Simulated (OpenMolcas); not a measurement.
# Au⁴⁺ among point charges: CASSCF and CASPT2 levels and susceptibility, part 2 of 2

How does a field of 3 point charges split the states of Au⁴⁺, and what χT follows?

OpenMolcas 26.06; ANO-RCC-VDZP, DKH2, active space 7 electrons in 5 orbitals (5d), orbitals: per spin and parity. Surroundings: 3 point charges of -2 e arranged as a planar triangle (D3h), 1.94 Å from the ion. The steps go on from the part before.

### Step 8. Outcome

What follows sums up all 2 parts.

```
                                            quantity                                                                           value
                                              method  SS-CASPT2, IPEA 0.25, imaginary shift 0.1 (closed shells correlated: 4f 5s 5p)
                              spin-free ground state                                                  4E, 2-fold in its orbital part
first state of the same spin within the active space                                                                 4A2 at 147 cm⁻¹
                                        lowest level                                               2-fold E1/2, g = 1.35, 6.19, 6.19
                                          next level                                                                      353.7 cm⁻¹
                                         χT at 300 K                                                                  3.99 cm³ K/mol
                           effective moment at 300 K                                                                         5.65 μB
```

Cost by method:

| method | time of its own steps | time with the reference |
| --- | --- | --- |
| A. CASSCF | 7.6 s | 7.6 s |
| B. SS-CASPT2, IPEA 0.25, imaginary shift 0.1, +4f 5s 5p | 7.7 s | 15 s |

Times are of one thread on a shared host.

The spin-free ground state (4E) comes to 79 % from free-ion F terms and keeps the highest spin of the shell. χT at 300 K is 3.99, against 1.88 cm³ K/mol for the spin alone, so orbital moment adds to it. An active space of the d shell alone favours high spin; real ions in strong fields can be low spin. CASPT2 does not keep the components of a term degenerate, and the means are used. The field of point charges can differ much from that of real complexes. With metal d orbitals alone active, the gaps between spin states are rough; where two lie within a few thousand cm-1, their order is open. This is an electrostatic model: the charges have no orbitals.

Timing: of two timed runs behind this, the shorter took 7.6 s of wall time and the longer 7.7 s, on one thread (processor not recorded). Launch command: `OMP_NUM_THREADS=1 MOLCAS_MEM=1689 MOLCAS_PROJECT=a pymolcas a.inp > a.log`.
